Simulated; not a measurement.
# GaCF (singlet): PBE, BLYP, r2SCAN, PBE0, B3LYP, wB97M-V, HSE06 over vertical spin and charge gaps and displaced geometries, cc-pVDZ, part 2 of 3

Gaussian basis; cc-pVDZ, all electrons in the functionals.

### 14 PBE0, charge 0, singlet

in.yaml reads:

```yaml
crystal:
  periodic: [false, false, false]
  atoms:
    - {symbol: F, position_ang: [0.000000, -0.164264, 2.265255]}
    - {symbol: C, position_ang: [0.000000, 0.407076, 1.113784]}
    - {symbol: Ga, position_ang: [0.000000, -0.025365, -0.809110]}
basis:
  gaussian: {orbitals: cc-pVDZ}
magnetization: {spin_polarized: true, initial_magnetization: 0}
hamiltonian: {xc: {name: PBE0}}
output: {forces: true, orbitals: {seedname: orbitals}}
```

Command:

```bash
> dft run in.yaml --threads 1 --pin off --events-out ev --progress --plain --max-ram 2393MiB
```

The log of the run:

```text
Functional definition: PBE0
  name "PBE0"
  cite "Adamo & Barone, J. Chem. Phys. 110, 6158 (1999) doi:10.1063/1.478522"
  cite "Perdew, Burke & Ernzerhof, Phys. Rev. Lett. 77, 3865 (1996) doi:10.1103/PhysRevLett.77.3865"
  parent pbe
  parameter a = 0.25
  parameter kappa = 0.804
  parameter beta = 0.06672455060314922
  exchange = (1 - a)*pbe_x(kappa = kappa, mu = beta*pi^2/3) + a*exact_x
  correlation = pbe_c(beta = beta)
584 factors; integrals over basis functions are off by at most 8.5e-4 eV
mean field evaluation 1: about -56113.2271 eV, gradient 1.9e1 eV
mean field evaluation 2: about -56101.9498 eV, gradient 4.0e1 eV
mean field evaluation 4: about -56115.5298 eV, gradient 1.4e0 eV
mean field evaluation 8: about -56115.5971 eV, gradient 2.7e-2 eV
mean field evaluation 16: about -56115.5971 eV, gradient 9.3e-6 eV
mean field evaluation 32: about -56116.4273 eV, gradient 9.1e-9 eV
mean field evaluation 64: about -56115.9519 eV, gradient 1.4e0 eV
mean field evaluation 96: about -56116.4246 eV, gradient 2.8e-1 eV
mean field -56116.42734039 eV, -2062.2406676787 hartree, gradient 2.8e-9 eV, S^2 1.020789; 7 other end points of the search recorded, 0 dependent functions left out
the calculation of the forces begins
reference -56116.42736112 eV, -2062.2406684407 hartree; 23, 23 occupied and 32, 32 virtual orbitals, 584 factors
Total energy: -56116.42736112 eV, -2062.2406684407 hartree
Atom 0 at     0.000000    -0.164264     2.265255 Å, force     0.000000    -0.317377     0.881731 eV/Å
Atom 1 at     0.000000     0.407076     1.113784 Å, force    -0.000000     0.387464    -0.250232 eV/Å
Atom 2 at     0.000000    -0.025365    -0.809110 Å, force     0.000000    -0.070086    -0.631499 eV/Å
Dipole moment:    -0.000000    -0.104165    -0.069783 e Å
```

It took 23 s on 1 thread of Arm Neoverse V1, shared host.

From the report: ⟨S²⟩ of the determinant 1.021 (pure singlet: 0.00). The determinant of PBE0 (⟨S²⟩ 1.02) is far from a pure spin state, so its energy mixes those of several spin states; that is harmless only where they are near-degenerate.

### 15 PBE0, charge 0, triplet

in.yaml, as its differences from that of step 14:

```diff
@@ -8,4 +8,4 @@
   gaussian: {orbitals: cc-pVDZ}
-magnetization: {spin_polarized: true, initial_magnetization: 0}
+magnetization: {spin_polarized: true, initial_magnetization: 2}
 hamiltonian: {xc: {name: PBE0}}
-output: {forces: true, orbitals: {seedname: orbitals}}
+output: {orbitals: {seedname: orbitals}}
```

Launched as before.

The log of the run (excerpt; [...] marks lines left out):

```text
Functional definition: PBE0
  name "PBE0"
  cite "Adamo & Barone, J. Chem. Phys. 110, 6158 (1999) doi:10.1063/1.478522"
  cite "Perdew, Burke & Ernzerhof, Phys. Rev. Lett. 77, 3865 (1996) doi:10.1103/PhysRevLett.77.3865"
  parent pbe
[...]
584 factors; integrals over basis functions are off by at most 8.5e-4 eV
[...]
mean field -56116.74362455 eV, -2062.2522909072 hartree, gradient 2.4e-5 eV, S^2 2.029665; 0 other end points of the search recorded, 0 dependent functions left out
reference -56116.74364635 eV, -2062.2522917082 hartree; 24, 22 occupied and 31, 33 virtual orbitals, 584 factors
Total energy: -56116.74364635 eV, -2062.2522917082 hartree
```

Run time: 2.6 s. Hardware: 1 thread of Arm Neoverse V1, shared host.

From the report: ⟨S²⟩ of the determinant 2.030 (pure triplet: 2.00).

From charge 0, singlet: -30.5 kJ/mol.

The fields below are evaluated on a grid from the run's orbitals.

Frontier orbitals at PBE0/cc-pVDZ (alpha spin), with the share of their density that lies nearest to each atom:

```tsv
orbital	energy (eV)	lies on
HOMO-1	-6.17	C2 67 %; Ga3 18 %; F1 15 %
HOMO	-5.98	C2 51 %; Ga3 37 %; F1 12 %
LUMO	-1.43	Ga3 80 %; C2 16 %
```

ELF in a plane through or near 3 of the atoms.

Ten even steps from '0' (0.00) to '9' (0.98):
```
0000000000000000000000000000
0000000110000000000000000000
0000234543100000000000000000
0002688875300000000000000000
0026999875410000000000000000
0379997543322100145420000000
1589975322223311277642000000
2799863233224532488863100000
3899742566426754665875200000
3899743644527844742885200000
3899742577438541677885200000
2799852243148462467874100000
1589964211148744533442000000
0379985321147898721110000000
0147997521136899720000000000
0002566420014688730000000000
0000222200002466520000000000
0000000000001233200000000000
0000000000000000000000000000
0000000000000000000000000000
```
The map spans 8.5 Å across and 5.9 Å up, centred on the molecule. Atoms in the plane (x, y in Å): F1 (1.4, 0.2), C2 (0.3, -0.3), Ga3 (-1.7, 0.1).

log10 of the density (e/Å³) in the same plane.

Ten even steps from '0' (-4.0) to '9' (2.2):
```
0000111111110000000000000000
0011122222211100000000000000
0111222222222111000000000000
1122233333322221111100000000
1222334444333322233321000000
2223444555444433444443210000
2233455555554444556554320000
2234455677655555577654320000
2334556788755566678765430000
2334556899866666688765431000
2334556898766677677765430000
2234456677656687666654320000
2233455565556666655544320000
2233444555555666554433210000
1223344444445555544332100000
1122233333334444433211000000
0112222222233333332110000000
0011122222222233221100000000
0000111111112222211000000000
0000001111111111100000000000
```
The map spans 8.5 Å across and 5.9 Å up, centred on the molecule. Atoms in the plane (x, y in Å): F1 (1.4, 0.2), C2 (0.3, -0.3), Ga3 (-1.7, 0.1).

On the surface of density 0.002 e/bohr³ the electrostatic potential runs from -0.46 V near C2 to 1.28 V near Ga3.

The spin density lies nearest to C2 67 %; Ga3 22 %; F1 10 %.

### 16 PBE0, charge 1, doublet

in.yaml, as its differences from that of step 15:

```diff
@@ -8,3 +8,4 @@
   gaussian: {orbitals: cc-pVDZ}
-magnetization: {spin_polarized: true, initial_magnetization: 2}
+total_charge: 1
+magnetization: {spin_polarized: true, initial_magnetization: 1}
 hamiltonian: {xc: {name: PBE0}}
```

Same command.

The log of the run (excerpt; [...] marks lines left out):

```text
Functional definition: PBE0
  name "PBE0"
  cite "Adamo & Barone, J. Chem. Phys. 110, 6158 (1999) doi:10.1063/1.478522"
  cite "Perdew, Burke & Ernzerhof, Phys. Rev. Lett. 77, 3865 (1996) doi:10.1103/PhysRevLett.77.3865"
  parent pbe
[...]
584 factors; integrals over basis functions are off by at most 8.5e-4 eV
[...]
mean field -56108.44202196 eV, -2061.9472126389 hartree, gradient 1.3e-5 eV, S^2 0.843812; 3 other end points of the search recorded, 0 dependent functions left out
reference -56108.44204327 eV, -2061.9472134220 hartree; 23, 22 occupied and 32, 33 virtual orbitals, 584 factors
Total energy: -56108.44204327 eV, -2061.9472134220 hartree
```

Wall time 4.3 s (1 thread of Arm Neoverse V1, shared host).

From the report: ⟨S²⟩ of the determinant 0.844 (pure doublet: 0.75).

From charge 0, singlet: +770.5 kJ/mol.

Orbitals, density, ELF and potential are computed afterwards from the orbital file.

Frontier orbitals at PBE0/cc-pVDZ (alpha spin), with the share of their density that lies nearest to each atom:

```tsv
orbital	energy (eV)	lies on
HOMO	-13.65	C2 72 %; F1 17 %; Ga3 11 %
LUMO	-10.65	C2 52 %; Ga3 37 %; F1 11 %
```

ELF in a plane through or near 3 of the atoms.

Ten even steps from ' ' (0.00) to '@' (0.95):
```
                                                        
                                                        
          ..::------..                                  
        --**%%%%%%##++..                                
      ::%%@@@@@@%%##**::                                
    --%%@@%%##++====----..      ::====--::              
  ..**@@@@##==--::::::::..    ..==####**==..            
  ::%%@@##++--::----::::::::::--++%%%%%%**--..          
  --@@@@**==::++****==::====--==##**++%%##==..          
  ==@@@@**----##====++::****::==%%==::%%%%++::          
  --@@@@**--::**####==--%%++==::######%%%%++::          
  ::%%@@##==::::====::==%%++**::==##%%%%**==..          
  ..**@@%%++--::......==%%%%--::======++==::            
    --%%@@**==::::....--##@@%%**==::..::..              
    ..==%%%%++--..    ::++%%%%##==..                    
        ::--::..        ::==++++--                      
                          ..::::..                      
                                                        
                                                        
                                                        
```
The map spans 8.5 Å across and 5.9 Å up, centred on the molecule. Atoms in the plane (x, y in Å): F1 (1.4, 0.2), C2 (0.3, -0.3), Ga3 (-1.7, 0.1).

log10 of the density (e/Å³) in the same plane.

Ten even steps from ' ' (-4.0) to '@' (2.2):
```
            ........                                    
        ..................                              
      ....::::::::::::::....                            
    ....::::----------::::::............                
  ....::--------====------::::::::----::::..            
....::----====++++++====--------==========--::..        
..::::--====++++++++++==========++++++++++==--::        
..::----==++++**####**++++++++++++####**++==--::        
..::----==++**##%%%%##++++++++****##%%##**++==--        
..::----++++**%%@@@@%%************%%%%##**++==--        
..::----==++**%%@@%%##******####**######**++==::        
..::----==++++**####**++****%%##********++==--::        
..::::--====++++**++++++**********++++++====--..        
....::----======++++==++++******++++====----::..        
  ..::::------============++++++====----::::..          
    ....::::::----::------======----::::..              
      ......::::::::::::::--------::....                
          ..............::::::::::....                  
                        ..........                      
                                                        
```
The map spans 8.5 Å across and 5.9 Å up, centred on the molecule. Atoms in the plane (x, y in Å): F1 (1.4, 0.2), C2 (0.3, -0.3), Ga3 (-1.7, 0.1).

On the surface of density 0.002 e/bohr³ the electrostatic potential runs from 4.44 V near F1 to 8.37 V near Ga3.

The spin density lies nearest to C2 69 %; Ga3 22 % (both signs); F1 10 %.

### 17 PBE0, displaced geometry v1

in.yaml reads:

```yaml
crystal:
  periodic: [false, false, false]
  atoms:
    - {symbol: F, position_ang: [-0.032523, -0.192218, 2.303800]}
    - {symbol: C, position_ang: [-0.033356, 0.362979, 1.141176]}
    - {symbol: Ga, position_ang: [0.014608, -0.010152, -0.824331]}
basis:
  gaussian: {orbitals: cc-pVDZ}
magnetization: {spin_polarized: true, initial_magnetization: 0}
hamiltonian: {xc: {name: PBE0}}
output: {orbitals: {seedname: orbitals}}
```

Same command.

The log of the run (excerpt; [...] marks lines left out):

```text
Functional definition: PBE0
  name "PBE0"
  cite "Adamo & Barone, J. Chem. Phys. 110, 6158 (1999) doi:10.1063/1.478522"
  cite "Perdew, Burke & Ernzerhof, Phys. Rev. Lett. 77, 3865 (1996) doi:10.1103/PhysRevLett.77.3865"
  parent pbe
[...]
584 factors; integrals over basis functions are off by at most 8.4e-4 eV
[...]
mean field -56116.44859994 eV, -2062.2414489527 hartree, gradient 7.7e-6 eV, S^2 1.019021; 7 other end points of the search recorded, 0 dependent functions left out
reference -56116.44862066 eV, -2062.2414497143 hartree; 23, 23 occupied and 32, 32 virtual orbitals, 584 factors
Total energy: -56116.44862066 eV, -2062.2414497143 hartree
```

It took 18 s on 1 thread of Arm Neoverse V1, shared host.

From the report: ⟨S²⟩ of the determinant 1.019 (pure singlet: 0.00). The determinant of PBE0 (⟨S²⟩ 1.02) is far from a pure spin state, so its energy mixes those of several spin states; that is harmless only where they are near-degenerate.

From charge 0, singlet: -2.1 kJ/mol.

### 18 PBE0, displaced geometry v2

in.yaml reads:

```yaml
crystal:
  periodic: [false, false, false]
  atoms:
    - {symbol: F, position_ang: [0.080745, -0.148616, 2.261510]}
    - {symbol: C, position_ang: [-0.084130, 0.431098, 1.121633]}
    - {symbol: Ga, position_ang: [-0.007509, -0.033767, -0.809441]}
basis:
  gaussian: {orbitals: cc-pVDZ}
magnetization: {spin_polarized: true, initial_magnetization: 0}
hamiltonian: {xc: {name: PBE0}}
output: {forces: true, orbitals: {seedname: orbitals}}
```

The command is unchanged.

The log of the run:

```text
Functional definition: PBE0
  name "PBE0"
  cite "Adamo & Barone, J. Chem. Phys. 110, 6158 (1999) doi:10.1063/1.478522"
  cite "Perdew, Burke & Ernzerhof, Phys. Rev. Lett. 77, 3865 (1996) doi:10.1103/PhysRevLett.77.3865"
  parent pbe
  parameter a = 0.25
  parameter kappa = 0.804
  parameter beta = 0.06672455060314922
  exchange = (1 - a)*pbe_x(kappa = kappa, mu = beta*pi^2/3) + a*exact_x
  correlation = pbe_c(beta = beta)
584 factors; integrals over basis functions are off by at most 8.6e-4 eV
mean field evaluation 1: about -56113.1104 eV, gradient 1.9e1 eV
mean field evaluation 2: about -56100.8990 eV, gradient 4.1e1 eV
mean field evaluation 4: about -56115.5260 eV, gradient 1.6e0 eV
mean field evaluation 8: about -56115.5956 eV, gradient 2.8e-1 eV
mean field evaluation 16: about -56115.5964 eV, gradient 2.8e-4 eV
mean field evaluation 32: about -56116.4335 eV, gradient 6.0e-6 eV
mean field evaluation 64: about -56116.0938 eV, gradient 3.2e0 eV
mean field evaluation 96: about -56116.4305 eV, gradient 2.8e-1 eV
mean field -56116.43353973 eV, -2062.2408955002 hartree, gradient 4.5e-9 eV, S^2 1.022070; 7 other end points of the search recorded, 0 dependent functions left out
the calculation of the forces begins
reference -56116.43356048 eV, -2062.2408962626 hartree; 23, 23 occupied and 32, 32 virtual orbitals, 584 factors
Total energy: -56116.43356048 eV, -2062.2408962626 hartree
Atom 0 at     0.080745    -0.148616     2.261510 Å, force     0.078083    -0.256714     0.764324 eV/Å
Atom 1 at    -0.084130     0.431098     1.121633 Å, force    -0.076872     0.287740    -0.311760 eV/Å
Atom 2 at    -0.007509    -0.033767    -0.809441 Å, force    -0.001210    -0.031026    -0.452563 eV/Å
Dipole moment:     0.025175    -0.109952    -0.095821 e Å
```

Run time: 22 s. Hardware: 1 thread of Arm Neoverse V1, shared host.

From the report: ⟨S²⟩ of the determinant 1.022 (pure singlet: 0.00). The determinant of PBE0 (⟨S²⟩ 1.02) is far from a pure spin state, so its energy mixes those of several spin states; that is harmless only where they are near-degenerate.

From charge 0, singlet: -0.6 kJ/mol.

Orbitals, density, ELF and potential are computed afterwards from the orbital file.

Frontier orbitals at PBE0/cc-pVDZ (alpha spin), with the share of their density that lies nearest to each atom:

```tsv
orbital	energy (eV)	lies on
HOMO	-5.79	C2 58 %; Ga3 29 %; F1 13 %
LUMO	-2.55	Ga3 49 %; C2 43 %; F1 8 %
```

ELF in a plane through or near 3 of the atoms.

Ten even steps from '0' (0.00) to '9' (0.97):
```
0000000000000000000000000000
0000000000000000000000000000
0000000000001233210000000000
0000122100002466631000000000
0002455310014788731000000000
0137987421036899720000000000
0269985321137998721100000000
1589964211148733533442000000
2699852243138462467764100000
2799742577438531677885200000
3899743654527844732885200000
2799742566426754666875200000
2699853233224532588863100000
1589975322223211377642000000
0269987533322100145420000000
0025899875310000000000000000
0002577764200000000000000000
0000123432100000000000000000
0000000000000000000000000000
0000000000000000000000000000
```
The map spans 8.5 Å across and 5.9 Å up, centred on the molecule. Atoms in the plane (x, y in Å): F1 (1.4, -0.2), C2 (0.3, 0.4), Ga3 (-1.7, -0.1).

On the surface of density 0.002 e/bohr³ the electrostatic potential runs from -0.53 V near C2 to 1.34 V near Ga3.

The spin density lies nearest to C2 61 % (both signs); Ga3 29 % (both signs); F1 10 % (both signs).

### 19 B3LYP, charge 0, singlet

in.yaml reads:

```yaml
crystal:
  periodic: [false, false, false]
  atoms:
    - {symbol: F, position_ang: [0.000000, -0.164264, 2.265255]}
    - {symbol: C, position_ang: [0.000000, 0.407076, 1.113784]}
    - {symbol: Ga, position_ang: [0.000000, -0.025365, -0.809110]}
basis:
  gaussian: {orbitals: cc-pVDZ}
magnetization: {spin_polarized: true, initial_magnetization: 0}
hamiltonian: {xc: {name: B3LYP}}
```

Same command.

The log of the run (excerpt; [...] marks lines left out):

```text
Functional definition: B3LYP
  name "B3LYP"
  cite "Stephens, Devlin, Chabalowski & Frisch, J. Phys. Chem. 98, 11623 (1994) doi:10.1021/j100096a001"
  cite "Becke, Phys. Rev. A 38, 3098 (1988) doi:10.1103/PhysRevA.38.3098"
  cite "Lee, Yang & Parr, Phys. Rev. B 37, 785 (1988) doi:10.1103/PhysRevB.37.785"
  cite "Vosko, Wilk & Nusair, Can. J. Phys. 58, 1200 (1980) doi:10.1139/p80-159"
[...]
584 factors; integrals over basis functions are off by at most 8.5e-4 eV
[...]
mean field -56128.60544377 eV, -2062.6882047234 hartree, gradient 4.5e-6 eV, S^2 1.011867; 10 other end points of the search recorded, 0 dependent functions left out
reference -56128.60561456 eV, -2062.6882109996 hartree; 23, 23 occupied and 32, 32 virtual orbitals, 584 factors
Total energy: -56128.60561456 eV, -2062.6882109996 hartree
```

Run time: 17 s. Hardware: 1 thread of Arm Neoverse V1, shared host.

From the report: ⟨S²⟩ of the determinant 1.012 (pure singlet: 0.00). The determinant of B3LYP (⟨S²⟩ 1.01) is far from a pure spin state, so its energy mixes those of several spin states; that is harmless only where they are near-degenerate.

### 20 B3LYP, charge 0, triplet

in.yaml, as its differences from that of step 19:

```diff
@@ -8,3 +8,3 @@
   gaussian: {orbitals: cc-pVDZ}
-magnetization: {spin_polarized: true, initial_magnetization: 0}
+magnetization: {spin_polarized: true, initial_magnetization: 2}
 hamiltonian: {xc: {name: B3LYP}}
```

The command is unchanged.

The log of the run (excerpt; [...] marks lines left out):

```text
Functional definition: B3LYP
  name "B3LYP"
  cite "Stephens, Devlin, Chabalowski & Frisch, J. Phys. Chem. 98, 11623 (1994) doi:10.1021/j100096a001"
  cite "Becke, Phys. Rev. A 38, 3098 (1988) doi:10.1103/PhysRevA.38.3098"
  cite "Lee, Yang & Parr, Phys. Rev. B 37, 785 (1988) doi:10.1103/PhysRevB.37.785"
  cite "Vosko, Wilk & Nusair, Can. J. Phys. 58, 1200 (1980) doi:10.1139/p80-159"
[...]
584 factors; integrals over basis functions are off by at most 8.5e-4 eV
[...]
mean field -56128.87815945 eV, -2062.6982268398 hartree, gradient 1.7e-5 eV, S^2 2.019467; 0 other end points of the search recorded, 0 dependent functions left out
reference -56128.87833211 eV, -2062.6982331850 hartree; 24, 22 occupied and 31, 33 virtual orbitals, 584 factors
Total energy: -56128.87833211 eV, -2062.6982331850 hartree
```

Wall time 2.4 s (1 thread of Arm Neoverse V1, shared host).

From the report: ⟨S²⟩ of the determinant 2.019 (pure triplet: 2.00).

From charge 0, singlet: -26.3 kJ/mol.

### 21 B3LYP, charge 1, doublet

in.yaml, as its differences from that of step 20:

```diff
@@ -8,3 +8,4 @@
   gaussian: {orbitals: cc-pVDZ}
-magnetization: {spin_polarized: true, initial_magnetization: 2}
+total_charge: 1
+magnetization: {spin_polarized: true, initial_magnetization: 1}
 hamiltonian: {xc: {name: B3LYP}}
```

The command is unchanged.

The log of the run (excerpt; [...] marks lines left out):

```text
Functional definition: B3LYP
  name "B3LYP"
  cite "Stephens, Devlin, Chabalowski & Frisch, J. Phys. Chem. 98, 11623 (1994) doi:10.1021/j100096a001"
  cite "Becke, Phys. Rev. A 38, 3098 (1988) doi:10.1103/PhysRevA.38.3098"
  cite "Lee, Yang & Parr, Phys. Rev. B 37, 785 (1988) doi:10.1103/PhysRevB.37.785"
  cite "Vosko, Wilk & Nusair, Can. J. Phys. 58, 1200 (1980) doi:10.1139/p80-159"
[...]
584 factors; integrals over basis functions are off by at most 8.5e-4 eV
[...]
mean field -56120.63700237 eV, -2062.3953699030 hartree, gradient 6.2e-6 eV, S^2 0.778858; 3 other end points of the search recorded, 0 dependent functions left out
reference -56120.63717631 eV, -2062.3953762951 hartree; 23, 22 occupied and 32, 33 virtual orbitals, 584 factors
Total energy: -56120.63717631 eV, -2062.3953762951 hartree
```

Run time: 4.2 s. Hardware: 1 thread of Arm Neoverse V1, shared host.

From the report: ⟨S²⟩ of the determinant 0.779 (pure doublet: 0.75).

From charge 0, singlet: +768.8 kJ/mol.

### 22 B3LYP, displaced geometry v1

in.yaml reads:

```yaml
crystal:
  periodic: [false, false, false]
  atoms:
    - {symbol: F, position_ang: [-0.032523, -0.192218, 2.303800]}
    - {symbol: C, position_ang: [-0.033356, 0.362979, 1.141176]}
    - {symbol: Ga, position_ang: [0.014608, -0.010152, -0.824331]}
basis:
  gaussian: {orbitals: cc-pVDZ}
magnetization: {spin_polarized: true, initial_magnetization: 0}
hamiltonian: {xc: {name: B3LYP}}
```

Same command.

The log of the run (excerpt; [...] marks lines left out):

```text
Functional definition: B3LYP
  name "B3LYP"
  cite "Stephens, Devlin, Chabalowski & Frisch, J. Phys. Chem. 98, 11623 (1994) doi:10.1021/j100096a001"
  cite "Becke, Phys. Rev. A 38, 3098 (1988) doi:10.1103/PhysRevA.38.3098"
  cite "Lee, Yang & Parr, Phys. Rev. B 37, 785 (1988) doi:10.1103/PhysRevB.37.785"
  cite "Vosko, Wilk & Nusair, Can. J. Phys. 58, 1200 (1980) doi:10.1139/p80-159"
[...]
584 factors; integrals over basis functions are off by at most 8.4e-4 eV
[...]
mean field -56128.63553488 eV, -2062.6893105513 hartree, gradient 5.6e-6 eV, S^2 1.011490; 10 other end points of the search recorded, 0 dependent functions left out
reference -56128.63570538 eV, -2062.6893168169 hartree; 23, 23 occupied and 32, 32 virtual orbitals, 584 factors
Total energy: -56128.63570538 eV, -2062.6893168169 hartree
```

Wall time 19 s (1 thread of Arm Neoverse V1, shared host).

From the report: ⟨S²⟩ of the determinant 1.011 (pure singlet: 0.00). The determinant of B3LYP (⟨S²⟩ 1.01) is far from a pure spin state, so its energy mixes those of several spin states; that is harmless only where they are near-degenerate.

From charge 0, singlet: -2.9 kJ/mol.

(Part 2 of 3 ends here.)
